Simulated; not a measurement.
# Al3VF: from a guess to a relaxed structure, part 3 of 3

Where does this trial cell of Al3VF go when cell and atoms are let free?

DFT PBE, scalar-relativistic, plane waves, PAW. Earlier steps stand in the parts before.

### 4 Final relaxation

The end of the coarse run is made exact in the group found at a tolerance of 0.06 Å and reduced to its primitive cell. The moments had died out, so spin is switched off.

Contents of input.yaml:

```yaml
crystal:
  lattice:
    - [4.185151093, 0.0, 0.0]
    - [0.0, 4.185151093, 0.0]
    - [0.0, 0.0, 4.185151093]
  atoms:
    - { symbol: Al, position: [0.5, 0.0, 0.0] }
    - { symbol: Al, position: [0.0, 0.5, 0.0] }
    - { symbol: Al, position: [0.0, 0.0, 0.5] }
    - { symbol: V, position: [0.5, 0.5, 0.5] }
    - { symbol: F, position: [0.0, 0.0, 0.0] }
basis:
  ecutwfc: 420
kpoints:
  mp_grid: { grid: [10, 10, 10] }
hamiltonian:
  xc: pbe
scf:
  occupations: { method: gaussian, width: 0.1 }
output:
  forces: true
  stress: true
  eigenvalues: true
relax:
  adjacent_minimum: "off"
  f_tol: 0.01
  max_steps: 80
  cell: { stress_tol: 0.05 }
```

Run with:

```bash
$ dft run input.yaml --threads 1 --pin off --max-ram 2560MiB --backend cpu --events-out ev --progress --plain --runs-dir out
```

Standard output:

```text
Warning: RAYON_NUM_THREADS=1 ignored (pool sized by the plan → 1); use --threads N
Engine: dft, aarch64-unknown-linux-gnu
Pseudopotentials: kind: paw
Pseudopotential: Al, paw, valence charge 3, recommended cutoff 420 eV (normal), Al.paw
Pseudopotential: V, paw, valence charge 13, recommended cutoff 420 eV (normal), V.paw
Pseudopotential: F, paw, valence charge 7, recommended cutoff 420 eV (normal), F.paw
Functional definition: PBE
  parameter kappa = 0.804
  parameter beta = 0.06672455060314922
  exchange = pbe_x(kappa = kappa, mu = beta*pi^2/3)
  correlation = pbe_c(beta = beta)
Crystal: 5 atoms, lattice volume = 73.305 Å³
Basis set: ecut = 420 eV, 1365 PW (Γ), exchange–correlation on 60×60×60 points (8 copies of the dense FFT grid, shifted against one another)
Bands: 20, of which v1, the nominal top of the filled ones, is band 15 counted from 1 (14 counted from 0)
Symmetry: 48 space group operations
Space group: Pm-3m (ITA 221), of the structure as read, at distance tolerance 4.2e-5 Å
k-points: 56 of 1000
Non-local potential: Al, projectors of the file, l = 0: 2, l = 1: 2, l = 2: 1
Non-local potential: V, projectors of the file, l = 0: 3, l = 1: 2, l = 2: 3, l = 3: 1
Non-local potential: F, projectors of the file, l = 0: 2, l = 1: 2, l = 2: 1
PAW form: soft (Blöchl's): semilocal exchange-correlation on the pseudo side does not see the compensation charge
PAW one-centre angular grid: Al, 110 points (default); XC on 64 Gauss nodes
PAW one-centre angular grid: V, 590 points (default); XC on 64 Gauss nodes
PAW one-centre angular grid: F, 110 points (default); XC on 64 Gauss nodes
Initial density: superposition of atomic densities (neutral atoms: chi_scale 0, normalization atom), corrected by the library's trained network
Initial wavefunctions: pseudopotential atomic-orbital guess
Functional: x = pbe(κ = 0.804, μ = 0.2195149727645171), c = pbe(β = 0.06672455060314922)
SCF iter   1: F=—  HF=-5331.450299 eV  |F-HF|=—  |Δ(HF+E_count)|=         —  Δρ=7.52e-3  dr2=5.77e-2  ethr=1.77e-3  ⟨swp⟩=5.9  Hψ=5479  notcnv=0
preconditioner: auto → Kerker (q_TF=auto, 2.338 Å⁻¹)  [metal: Δε(μ)=0.008 eV  Ē_g=7.023 eV  σ=0.100 eV  W_gap=0.05  n_scr=18 (ndim 8)  ℏωp=18.9 eV  f_vac=0.000  D(μ)=4.65/eV (n_scr^D=56)]
SCF iter   2: F=—  HF=-5331.448508 eV  |F-HF|=—  |Δ(HF+E_count)|=   1.79e-3  Δρ=3.94e-3  dr2=1.53e-2  ethr=1.99e-4  ⟨swp⟩=1.0  Hψ=1568  notcnv=0
SCF iter   3: F=—  HF=-5331.447118 eV  |F-HF|=—  |Δ(HF+E_count)|=   1.39e-3  Δρ=7.37e-4  dr2=5.80e-4  ethr=5.28e-5  ⟨swp⟩=1.1  Hψ=1140  notcnv=0
SCF iter   4: F=—  HF=-5331.446996 eV  |F-HF|=—  |Δ(HF+E_count)|=   1.22e-4  Δρ=2.36e-4  dr2=3.65e-5  ethr=2.00e-6  ⟨swp⟩=2.7  Hψ=1771  notcnv=0
SCF iter   5: F=—  HF=-5331.446993 eV  |F-HF|=—  |Δ(HF+E_count)|=   2.81e-6  Δρ=1.07e-4  dr2=4.21e-6  ethr=1.26e-7  ⟨swp⟩=2.0  Hψ=1686  notcnv=0
SCF iter   6: F=—  HF=-5331.446992 eV  |F-HF|=—  |Δ(HF+E_count)|=   9.57e-7  Δρ=1.64e-5  dr2=2.11e-7  ethr=1.45e-8  ⟨swp⟩=2.0  Hψ=1455  notcnv=0
SCF iter   7: F=-5331.446992 eV  HF=-5331.446992 eV  |F-HF|=3.95e-9  |Δ(HF+E_count)|=   3.04e-8  Δρ=3.89e-6  dr2=8.67e-9  ethr=3.45e-10  ⟨swp⟩=4.7  Hψ=4056  notcnv=0
the search or the solves at the SCF's close seem to have found levels that the self-consistency loop had missed (the run counts 1). By its estimate they hold under 1e-12 electrons; where the run keeps them, the occupations were computed again with them
SCF 1 converged in 7 iterations: F = -5331.446992 eV  dr2 = 8.67e-9
relax step   1: F+E_penalty+E_count = -5331.44699234 eV  Δ(F+E_penalty+E_count) = +0.000e0 eV  max|allowed force component| = 5.760e-29 eV/Å  Δτ_max = 0.0000 Å  P = -0.513 GPa  Ω = 73.305 Å³  (7 SCF iters, dr2 threshold 1.00e-7 eV, accepted)
Crystal: 5 atoms, lattice volume = 73.016 Å³
Initial density: handed on by an earlier stage of this run
Initial wavefunctions: those handed on with the density
iter 1 solved again at ethr=1.45e-5 eV; its pass at ethr=3.10e-3 eV (dr2=4.22e-3 eV) is discarded
SCF iter   1: F=—  HF=-5331.448359 eV  |F-HF|=—  |Δ(HF+E_count)|=         —  Δρ=1.66e-3  dr2=4.24e-3  ethr=1.45e-5  ⟨swp⟩=1.0  Hψ=5020  notcnv=0
preconditioner: auto → Kerker (q_TF=auto, 2.339 Å⁻¹)  [metal: Δε(μ)=0.023 eV  Ē_g=7.072 eV  σ=0.100 eV  W_gap=0.13  n_scr=18 (ndim 8)  ℏωp=18.9 eV  f_vac=0.000  D(μ)=4.49/eV (n_scr^D=32)]
SCF iter   2: F=—  HF=-5331.448099 eV  |F-HF|=—  |Δ(HF+E_count)|=   2.60e-4  Δρ=8.27e-4  dr2=1.24e-3  ethr=1.45e-5  ⟨swp⟩=1.0  Hψ=1120  notcnv=0
SCF iter   3: F=—  HF=-5331.447961 eV  |F-HF|=—  |Δ(HF+E_count)|=   1.38e-4  Δρ=1.31e-4  dr2=3.59e-5  ethr=4.29e-6  ⟨swp⟩=1.1  Hψ=1128  notcnv=0
SCF iter   4: F=—  HF=-5331.447944 eV  |F-HF|=—  |Δ(HF+E_count)|=   1.69e-5  Δρ=7.81e-5  dr2=3.24e-6  ethr=1.24e-7  ⟨swp⟩=2.1  Hψ=1546  notcnv=0
iter 5 did not close the SCF: its close was put off for the readings that it lacked (scf_convergence_deferred on its scf_iter line)
SCF iter   5: F=-5331.447943 eV  HF=-5331.447943 eV  |F-HF|=1.20e-7  |Δ(HF+E_count)|=   8.72e-7  Δρ=1.22e-5  dr2=1.51e-7  ethr=1.12e-8  ⟨swp⟩=2.4  Hψ=1571  notcnv=0
SCF iter   6: F=-5331.447943 eV  HF=-5331.447943 eV  |F-HF|=6.34e-9  |Δ(HF+E_count)|=   2.59e-8  Δρ=3.63e-6  dr2=1.02e-8  ethr=5.20e-10  ⟨swp⟩=2.0  Hψ=3544  notcnv=0
SCF 2 converged in 6 iterations: F = -5331.447943 eV  dr2 = 1.02e-8
relax step   2: F+E_penalty+E_count = -5331.44794286 eV  Δ(F+E_penalty+E_count) = -9.505e-4 eV  max|allowed force component| = 1.014e-29 eV/Å  Δτ_max = 0.0000 Å  P = -0.166 GPa  Ω = 73.016 Å³  energy of the carried Pulay correction = +3.371e-4 eV  (6 SCF iters, dr2 threshold 5.00e-7 eV, accepted)
Crystal: 5 atoms, lattice volume = 72.879 Å³
iter 1 solved again at ethr=3.30e-6 eV; its pass at ethr=3.10e-3 eV (dr2=9.56e-4 eV) is discarded
SCF iter   1: F=—  HF=-5331.448276 eV  |F-HF|=—  |Δ(HF+E_count)|=         —  Δρ=7.92e-4  dr2=9.58e-4  ethr=3.30e-6  ⟨swp⟩=1.0  Hψ=5007  notcnv=0
preconditioner: auto → Kerker (q_TF=auto, 2.340 Å⁻¹)  [metal: Δε(μ)=0.027 eV  Ē_g=7.091 eV  σ=0.100 eV  W_gap=0.15  n_scr=18 (ndim 8)  ℏωp=19.0 eV  f_vac=0.000  D(μ)=4.46/eV (n_scr^D=32)]
SCF iter   2: F=—  HF=-5331.448220 eV  |F-HF|=—  |Δ(HF+E_count)|=   5.53e-5  Δρ=3.94e-4  dr2=2.81e-4  ethr=3.30e-6  ⟨swp⟩=1.0  Hψ=1120  notcnv=0
SCF iter   3: F=—  HF=-5331.448189 eV  |F-HF|=—  |Δ(HF+E_count)|=   3.15e-5  Δρ=6.25e-5  dr2=8.07e-6  ethr=9.70e-7  ⟨swp⟩=1.1  Hψ=1127  notcnv=0
SCF iter   4: F=—  HF=-5331.448173 eV  |F-HF|=—  |Δ(HF+E_count)|=   1.58e-5  Δρ=3.81e-5  dr2=7.99e-7  ethr=2.78e-8  ⟨swp⟩=2.1  Hψ=1635  notcnv=0
iter 5 did not close the SCF: its close was put off for the readings that it lacked (scf_convergence_deferred on its scf_iter line)
SCF iter   5: F=-5331.448173 eV  HF=-5331.448173 eV  |F-HF|=2.87e-8  |Δ(HF+E_count)|=   1.90e-7  Δρ=5.73e-6  dr2=3.53e-8  ethr=2.76e-9  ⟨swp⟩=2.1  Hψ=1389  notcnv=0
SCF iter   6: F=-5331.448173 eV  HF=-5331.448173 eV  |F-HF|=1.88e-9  |Δ(HF+E_count)|=   8.76e-9  Δρ=1.85e-6  dr2=2.88e-9  ethr=1.22e-10  ⟨swp⟩=2.0  Hψ=3515  notcnv=0
SCF 3 converged in 6 iterations: F = -5331.448173 eV  dr2 = 2.88e-9
relax step   3: F+E_penalty+E_count = -5331.44817293 eV  Δ(F+E_penalty+E_count) = -2.301e-4 eV  max|allowed force component| = 1.511e-29 eV/Å  Δτ_max = 0.0000 Å  P = +0.002 GPa  Ω = 72.879 Å³  energy of the carried Pulay correction = +4.971e-4 eV  (6 SCF iters, dr2 threshold 6.86e-8 eV, accepted)
Initial wavefunctions: pseudopotential atomic-orbital guess (no wavefunctions were taken with the density)
iter 1 solved again at ethr=4.59e-7 eV; its pass at ethr=3.10e-3 eV (dr2=1.33e-4 eV) is discarded
SCF iter   1: F=—  HF=-5331.447650 eV  |F-HF|=—  |Δ(HF+E_count)|=         —  Δρ=3.32e-5  dr2=1.94e-7  ethr=4.59e-7  ⟨swp⟩=2.8  Hψ=7920  notcnv=0
eigensolver tolerance schedule: the retry pair's looser diagonalisation over-reported the residual by 684.76 of it (diagonalisation noise at 0.11 of the residual, at the tolerance the schedule requests for it); recorded, not acted on — ethr = c·dr2/N_el stays at c = 1.0e-1
preconditioner: auto → Kerker (q_TF=auto, 2.340 Å⁻¹)  [metal: Δε(μ)=0.028 eV  Ē_g=7.098 eV  σ=0.100 eV  W_gap=0.15  n_scr=18 (ndim 8)  ℏωp=19.0 eV  f_vac=0.000  D(μ)=4.45/eV (n_scr^D=32)]
SCF iter   2: F=—  HF=-5331.447648 eV  |F-HF|=—  |Δ(HF+E_count)|=   1.81e-6  Δρ=1.49e-5  dr2=2.91e-8  ethr=6.69e-10  ⟨swp⟩=2.0  Hψ=1953  notcnv=0
SCF iter   3: F=—  HF=-5331.447648 eV  |F-HF|=—  |Δ(HF+E_count)|=   2.49e-8  Δρ=5.87e-6  dr2=1.01e-8  ethr=1.01e-10  ⟨swp⟩=2.0  Hψ=1344  notcnv=0
SCF iter   4: F=—  HF=-5331.447648 eV  |F-HF|=—  |Δ(HF+E_count)|=   4.40e-9  Δρ=1.53e-6  dr2=1.15e-9  ethr=3.49e-11  ⟨swp⟩=2.0  Hψ=1316  notcnv=0
SCF iter   5: F=—  HF=-5331.447648 eV  |F-HF|=—  |Δ(HF+E_count)|=  1.06e-10  Δρ=4.25e-7  dr2=2.33e-10  ethr=3.98e-12  ⟨swp⟩=2.0  Hψ=1346  notcnv=0
SCF iter   6: F=-5331.447648 eV  HF=-5331.447648 eV  |F-HF|=3.64e-12  |Δ(HF+E_count)|=  7.28e-12  Δρ=4.78e-8  dr2=2.70e-12  ethr=1.00e-12  ⟨swp⟩=4.1  Hψ=3345  notcnv=0
SCF 4 converged in 6 iterations: F = -5331.447648 eV  dr2 = 2.70e-12
relax step   4: F+E_penalty+E_count = -5331.44764812 eV  Δ(F+E_penalty+E_count) = +5.248e-4 eV  max|allowed force component| = 6.630e-30 eV/Å  Δτ_max = 0.0000 Å  P = -0.011 GPa  Ω = 72.879 Å³  stress off target by 1.10e-2 GPa  SCF on the basis re-selected at this cell (its energy is not comparable with the rows above)  (6 SCF iters)
basis re-selected at this cell: Δ(F+E_penalty+E_count) = +5.248e-4 eV, ΔP = -0.013 GPa vs the last step (what re-selecting the basis moved, of the pressure what is left beyond the Pulay correction that the steps carried, after the strain that the cell walked since its last selection, with what the two solves' SCF thresholds leave and, on support functions, any second-order correction that the steps lacked; it is no measure of the basis error at this ecutwfc). This SCF's stress stands 1.10e-2 GPa from its target on what of the cell is left free (relax.cell.stress_tol is 5.00e-2 GPa) and its largest allowed force component is 6.63e-30 eV/Å (relax.f_tol is 1.00e-2 eV/Å): within both
SCF converged after 6 iterations
Free energy (F): -5331.447648 eV
Harris-Foulkes:  -5331.447648 eV  (|F-HF|=3.64e-12)
Internal energy: -5331.425424 eV  (E = F + TS)
E sigma→0 (E₀):  -5331.436536 eV
Entropy (-TS):   -0.022224 eV (-4.445 meV/atom)
Fermi energy:    9.897766 eV
--- Per-component energies (eV) ---
  E_band       = -235.474118
  E_kinetic    = 611.210399
  E_local      = -2119.678521  (includes V_loc(G=0)·N_el)
  E_nonlocal   = 59.730782
  E_hartree    = 920.617841
  E_xc         = -327.814873
  E_vxc        = -352.461917  (∫ρ·V_xc dr)
  E_paw        = -2715.723489  (= ΣΔE_a)
  E_vpaw       = -275.512864  (= ΣTr[D̂ρ^β])
  E_aug_tail   = 0.002343  (compensation charges beyond the density's cutoff)
  E_ewald      = -1759.769906
  E_smearing   = -0.022224  (= −TS)
  E_closure    = -0.000000  (closes the sum)
  Σ components = -5331.447648   (vs F -5331.447648, Δ=0.00e0)
--- Forces (eV/Å), atoms counted from 1 ---
  atom   1  Al    -0.00000000    -0.00000000     0.00000000
  atom   2  Al    -0.00000000    -0.00000000    -0.00000000
  atom   3  Al    -0.00000000     0.00000000    -0.00000000
  atom   4  V     -0.00000000     0.00000000     0.00000000
  atom   5  F      0.00000000     0.00000000    -0.00000000
  max |Σ_I F_I| component: 8.92e-30 eV/Å
--- Stress (GPa, compression-positive) ---
       -0.011030       0.000000       0.000000
        0.000000      -0.011030      -0.000000
        0.000000      -0.000000      -0.011030
  P = ⅓ Tr σ = -0.0110 GPa (-0.110 kbar)
--- Band table (eV; the first three rows and the last of 56) ---
  k-point 0: bands = ["-54.6709", "-28.5001", "-28.5001", "-28.5001", "-18.8468", "-0.9611", "-0.9611", "-0.9611", "0.9800", "6.8517", "6.8517", "9.4550", "9.4550", "9.4550", "9.5343", "9.5343", "9.5343", "11.8562", "11.8562", "14.5648"]
  k-point 1: bands = ["-54.6709", "-28.5005", "-28.5001", "-28.5001", "-18.8447", "-1.0560", "-0.9574", "-0.9574", "1.1376", "6.6851", "6.9207", "9.2374", "9.2374", "9.4126", "9.5496", "9.7256", "9.7256", "11.6837", "12.0174", "14.3181"]
  k-point 2: bands = ["-54.6709", "-28.5015", "-28.5000", "-28.5000", "-18.8392", "-1.2650", "-0.9474", "-0.9474", "1.5413", "6.1843", "7.1227", "9.0018", "9.0018", "9.4607", "9.5902", "9.8817", "9.8817", "11.2047", "12.3629", "13.9520"]
  k-point 55: bands = ["-54.6706", "-28.5032", "-28.5032", "-28.5032", "-18.7830", "-1.3851", "-1.3851", "-1.3851", "6.3220", "6.3220", "6.3220", "6.8706", "6.8706", "6.8706", "9.4293", "9.8053", "10.2560", "10.2560", "11.9168", "11.9168"]
--- Relaxed structure (3 steps of the walk, 3 accepted, 1 SCFs on fresh bases) ---
  F+E_penalty+E_count = -5331.44764812 eV   max|allowed force component| = 6.630e-30 eV/Å   (the final SCF, on the basis selected at the relaxed cell)
  cell:  # Å, volume = 72.8792 Å³
    - [4.177031943096399, 2.5704143137980684e-34, -5.617295671129437e-35]
    - [2.5704143137980684e-34, 4.177031943096399, 0.0]
    - [-5.617295671129437e-35, 0.0, 4.177031943096399]
  atoms:
    - { symbol: Al, position: [0.5, -8.987923821416382e-38, -3.595169529138685e-38] }
    - { symbol: Al, position: [5.512593281252647e-37, 0.5, -3.59516952966174e-38] }
    - { symbol: Al, position: [5.512593281182861e-37, -8.987923821590838e-38, 0.5] }
    - { symbol: V, position: [0.5, 0.5, 0.5] }
    - { symbol: F, position: [1.270293234279084e-36, -2.9959746011282203e-38, 5.39275429649808e-38] }
```

Wall time 15 s (1 thread of Arm Neoverse V2, shared host); peak memory 0.38 GiB.

The steps of the relaxation:

| step | energy from step 1 (eV/cell) | largest force component (eV/Å) | pressure (GPa) | volume (Å³) |
| --- | --- | --- | --- | --- |
| 1 | 0.0000 | 0.0000 | -0.51 | 73.30 |
| 2 | -0.0010 | 0.0000 | -0.17 | 73.02 |
| 3 | -0.0012 | 0.0000 | 0.00 | 72.88 |
| 4 | -0.0007 | 0.0000 | -0.01 | 72.88 |

Step 1 is the start. Step 4 repeats the geometry before it on a plane-wave basis chosen anew for that cell, so its energy need not be comparable with the rows above.

|  | before | after | change |
| --- | --- | --- | --- |
| a (Å) | 4.185 | 4.177 | -0.2 % |
| b (Å) | 4.185 | 4.177 | -0.2 % |
| c (Å) | 4.185 | 4.177 | -0.2 % |
| volume (Å³/atom) | 14.66 | 14.58 | -0.6 % |
| shortest distance (Å) | 2.093 | 2.089 | -0.2 % |
| space group (0.01 Å) | Pm-3m | Pm-3m | same |

Forces and stress were held to the start's 48 operations: a distortion of lower symmetry was not tested.

### 5 Summary of results

This closing draws on all 3 parts. Changes of volume or cell count from the first structure of part 1.

```
                                                              quantity                                                                      value
                                symmetry at the end (tolerance 0.05 Å)                                                space group Pm-3m (No. 221)
                                                     conventional cell  a = 4.177 Å, b = 4.177 Å, c = 4.177 Å, α = 90.00°, β = 90.00°, γ = 90.00°
                                                                volume                                                              14.58 Å³/atom
energy over the elements (uncorrected; H, N, O, F and Cl as molecules)                                                              -0.18 eV/atom
                                                       gap on the mesh                                                               none (metal)
```

**Reading.** The space group Pm-3m (No. 221) is kept, and the volume per atom grows by 24.5 % from the first guess. A negative formation energy is needed for stability but isn't enough; other structures and compounds were not set against it here. No finished test with a distortion of lower symmetry is shown, so the end may be a saddle point. A spin-polarised run here lost its starting moments, which speaks against magnetism, though one start doesn't rule it out. Other magnetic orders were not searched.
